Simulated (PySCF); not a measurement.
# Solver options tried on CsSi (quartet)

The same problem is solved with other solver options, one edit a run.

Program: PySCF 2.14.0. Level of theory: method and basis as typed in the scripts. These are calculated values, not measurements.

### Step 1. The starting structure

CsSi (quartet): 2 atoms, charge 0, spin multiplicity 4.

Bond lengths: Cs1–Si2 3.320 Å.

### Step 2. The base run

Input file input.py:

```python
from pyscf import gto, dft

mol = gto.M(
    atom='Cs 0 0 0; Si 0 0 3.32',
    basis='lanl2dz',
    ecp={'Cs': 'lanl2dz', 'Si': 'lanl2dz'},
    charge=0,
    spin=3,
    verbose=4,
)
mf = dft.UKS(mol, xc='wb97x')
mf.kernel()
mf.dip_moment()
print('orbital energies (hartree):', [e[max(0, n-3):n+3].round(4) for e, n in zip(mf.mo_energy, mol.nelec)])
```

Command:

```
OMP_NUM_THREADS=1 python input.py
```

Its log is not repeated here.

Base result: E(SCF) = -23.666504 Eh, 10 cycles, ⟨S²⟩ = 3.752, μ = 13.15 D.

The bond length is a typed value, not an optimised one. The quartet is typed in the script; nothing here shows that it is the ground state.

### Step 3. Initial guess 1e

Run 1 changes initial guess: minao → 1e.

Edit input.py of step 2 so:

```diff
@@ -11,2 +11,3 @@
 mf = dft.UKS(mol, xc='wb97x')
+mf.init_guess = '1e'
 mf.kernel()
```

Command:

```
OMP_NUM_THREADS=1 python input.py
```

The log of the run:

```text
PySCF version 2.14.0

[INPUT] verbose = 4
[INPUT] num. atoms = 2
[INPUT] num. electrons = 13
[INPUT] charge = 0
[INPUT] spin (= nelec alpha-beta = 2S) = 3
[INPUT] symmetry False subgroup None
[INPUT] Mole.unit = angstrom
[INPUT] Symbol           X                Y                Z      unit          X                Y                Z       unit  Magmom
[INPUT]  1 Cs     0.000000000000   0.000000000000   0.000000000000 AA    0.000000000000   0.000000000000   0.000000000000 Bohr   0.0
[INPUT]  2 Si     0.000000000000   0.000000000000   3.320000000000 AA    0.000000000000   0.000000000000   6.273890733556 Bohr   0.0

nuclear repulsion = 5.73806614250602
number of shells = 9
number of NR pGTOs = 35
number of NR cGTOs = 20
basis = lanl2dz
ecp = {'Cs': 'lanl2dz', 'Si': 'lanl2dz'}

******** <class 'pyscf.dft.uks.UKS'> ********
method = UKS
initial guess = 1e
damping factor = 0
level_shift factor = 0
DIIS = <class 'pyscf.scf.diis.CDIIS'>
diis_start_cycle = 1
diis_space = 8
diis_damp = 0
SCF conv_tol = 1e-09
SCF conv_tol_grad = None
SCF max_cycles = 50
direct_scf = True
direct_scf_tol = 1e-13
number electrons alpha = 8  beta = 5
XC library pyscf.dft.libxc version 7.0.0
    S. Lehtola, C. Steigemann, M. J.T. Oliveira, and M. A.L. Marques.,  SoftwareX 7, 1–5 (2018)
XC functionals = wb97x
    J.-D. Chai and M. Head-Gordon.,  J. Chem. Phys. 128, 084106 (2008)
radial grids:
    Treutler-Ahlrichs [JCP 102, 346 (1995); DOI:10.1063/1.469408] (M4) radial grids

becke partition: Becke, JCP 88, 2547 (1988); DOI:10.1063/1.454033
pruning grids: <function nwchem_prune>
grids dens level: 3
symmetrized grids: False
atomic radii adjust function: <function treutler_atomic_radii_adjust>
small_rho_cutoff = 0
Set gradient conv threshold to 3.16228e-05
Initial guess from hcore.
[... the frontier-level lines of each cycle are left out ...]

tot grids = 42888
init E= -23.2256662744772
cycle= 1 E= -23.5910135664076  delta_E= -0.365  |g|= 0.148  |ddm|= 1.57
cycle= 2 E= -23.6534729747826  delta_E= -0.0625  |g|= 0.0698  |ddm|= 0.445
cycle= 3 E= -23.6627510597017  delta_E= -0.00928  |g|= 0.03  |ddm|= 0.143
cycle= 4 E= -23.6662672180881  delta_E= -0.00352  |g|= 0.00859  |ddm|= 0.14
cycle= 5 E= -23.6664282530389  delta_E= -0.000161  |g|= 0.00351  |ddm|= 0.0239
cycle= 6 E= -23.6664962265238  delta_E= -6.8e-05  |g|= 0.000907  |ddm|= 0.0218
cycle= 7 E= -23.6665035214691  delta_E= -7.29e-06  |g|= 0.000272  |ddm|= 0.0086
cycle= 8 E= -23.6665041026673  delta_E= -5.81e-07  |g|= 7.33e-05  |ddm|= 0.00264
cycle= 9 E= -23.6665041355681  delta_E= -3.29e-08  |g|= 1.1e-05  |ddm|= 0.000681
cycle= 10 E= -23.6665041362352  delta_E= -6.67e-10  |g|= 3.27e-06  |ddm|= 6.75e-05
Extra cycle  E= -23.6665041362835  delta_E= -4.82e-11  |g|= 1.59e-06  |ddm|= 1.28e-05
converged SCF energy = -23.6665041362835  <S^2> = 3.75165  2S+1 = 4.0008249
Dipole moment(X, Y, Z, Debye): -0.00000,  0.00000, -13.14610
orbital energies (hartree): [array([-0.1878, -0.1866, -0.1866, -0.0115,  0.0188,  0.0188]), array([-0.6608, -0.6585, -0.3474,  0.0161,  0.0454,  0.0454])]
```

Wall time 2.3 s (1 thread of Arm Neoverse N1, shared host).

Outcome: E(SCF) = -23.666504 Eh (no change), 10 cycles, ⟨S²⟩ = 3.752, μ = 13.15 D.

### Step 4. Point-group symmetry on

Run 2 changes point-group symmetry: off → on.

Edit input.py of step 2 so:

```diff
@@ -8,2 +8,3 @@
     spin=3,
+    symmetry=True,
     verbose=4,
```

Command:

```
OMP_NUM_THREADS=1 python input.py
```

The log of the run (excerpt; [...] marks lines left out):

```text
[lines on the frontier levels of each cycle are left out]
[... 7 set-up lines left out, the same as in an earlier log ...]
[INPUT] symmetry True subgroup None
[... 6 set-up lines left out, the same as in an earlier log ...]
point group symmetry = Coov
symmetry origin: [0.         0.         1.27296334]
symmetry axis x: [1. 0. 0.]
symmetry axis y: [0. 1. 0.]
symmetry axis z: [0. 0. 1.]
num. orbitals of irrep A1 = 10
num. orbitals of irrep E1x = 5
num. orbitals of irrep E1y = 5
[... 6 set-up lines left out, the same as in an earlier log ...]
******** <class 'pyscf.dft.uks_symm.SymAdaptedUKS'> ********
method = SymAdaptedUKS
initial guess = minao
[... 22 set-up lines left out, the same as in an earlier log ...]
symmetrized grids: True
[... 2 set-up lines left out, the same as in an earlier log ...]
Freeze 0 electrons in irreps []
    13 free electrons in irreps A1 E1x E1y
[... 2 set-up lines left out, the same as in an earlier log ...]
init E= -22.7041329870398

cycle= 1 E= -23.3013040531416  delta_E= -0.597  |g|= 0.301  |ddm|= 2.07
cycle= 2 E= -23.6171089832131  delta_E= -0.316  |g|= 0.21  |ddm|=  1.4
cycle= 3 E= -23.6586374618102  delta_E= -0.0415  |g|= 0.0698  |ddm|=  0.3
cycle= 4 E= -23.6659189513696  delta_E= -0.00728  |g|= 0.01  |ddm|= 0.192
cycle= 5 E= -23.6664218958808  delta_E= -0.000503  |g|= 0.00375  |ddm|= 0.056
cycle= 6 E= -23.6665007354444  delta_E= -7.88e-05  |g|= 0.000733  |ddm|= 0.0248
cycle= 7 E= -23.6665035647744  delta_E= -2.83e-06  |g|= 0.000251  |ddm|= 0.00477
cycle= 8 E= -23.6665040696663  delta_E= -5.05e-07  |g|= 8.22e-05  |ddm|= 0.00216
cycle= 9 E= -23.6665041355127  delta_E= -6.58e-08  |g|= 1.27e-05  |ddm|= 0.00101
cycle= 10 E= -23.6665041362474  delta_E= -7.35e-10  |g|= 3.36e-06  |ddm|= 8.91e-05
Extra cycle  E= -23.6665041362863  delta_E= -3.9e-11  |g|= 1.33e-06  |ddm|= 1.62e-05
converged SCF energy = -23.6665041362863  <S^2> = 3.7516503  2S+1 = 4.0008251
Dipole moment(X, Y, Z, Debye):  0.00000,  0.00000, -13.14606
orbital energies (hartree): [array([-0.1878, -0.1866, -0.1866, -0.0115,  0.0188,  0.0188]), array([-0.6608, -0.6585, -0.3474,  0.0161,  0.0454,  0.0454])]
```

Run time: 2.3 s. Hardware: 1 thread of Arm Neoverse N1, shared host.

This run: E(SCF) = -23.666504 Eh (no change), 10 cycles, ⟨S²⟩ = 3.752, μ = 13.15 D.

### Step 5. All runs together

```
                    run  E(SCF) (hartree)  from base (eV)  cycles  gap, α spin (eV)  dipole (D)
                   base        -23.666504               0      10              4.76       13.15
       initial guess 1e        -23.666504          0.0000      10              4.76       13.15
point-group symmetry on        -23.666504          0.0000      10              4.76       13.15
```

Wall time on 1 thread of Arm Neoverse N1, shared host, start-up included: base 2.3 s; initial guess 1e 2.3 s; point-group symmetry on 2.3 s.

Distance from each run's final energy (log10 hartree) by cycle:

```
                    run  cycle 1  cycle 2  cycle 3  cycle 5  cycle 8  cycle 12
                   base     -0.4     -1.3     -2.1     -4.1     -7.2      done
       initial guess 1e     -1.1     -1.9     -2.4     -4.1     -7.5      done
point-group symmetry on     -0.4     -1.3     -2.1     -4.1     -7.2      done
```

In words: With initial guess 1e or point-group symmetry on the SCF ends at the base energy. 
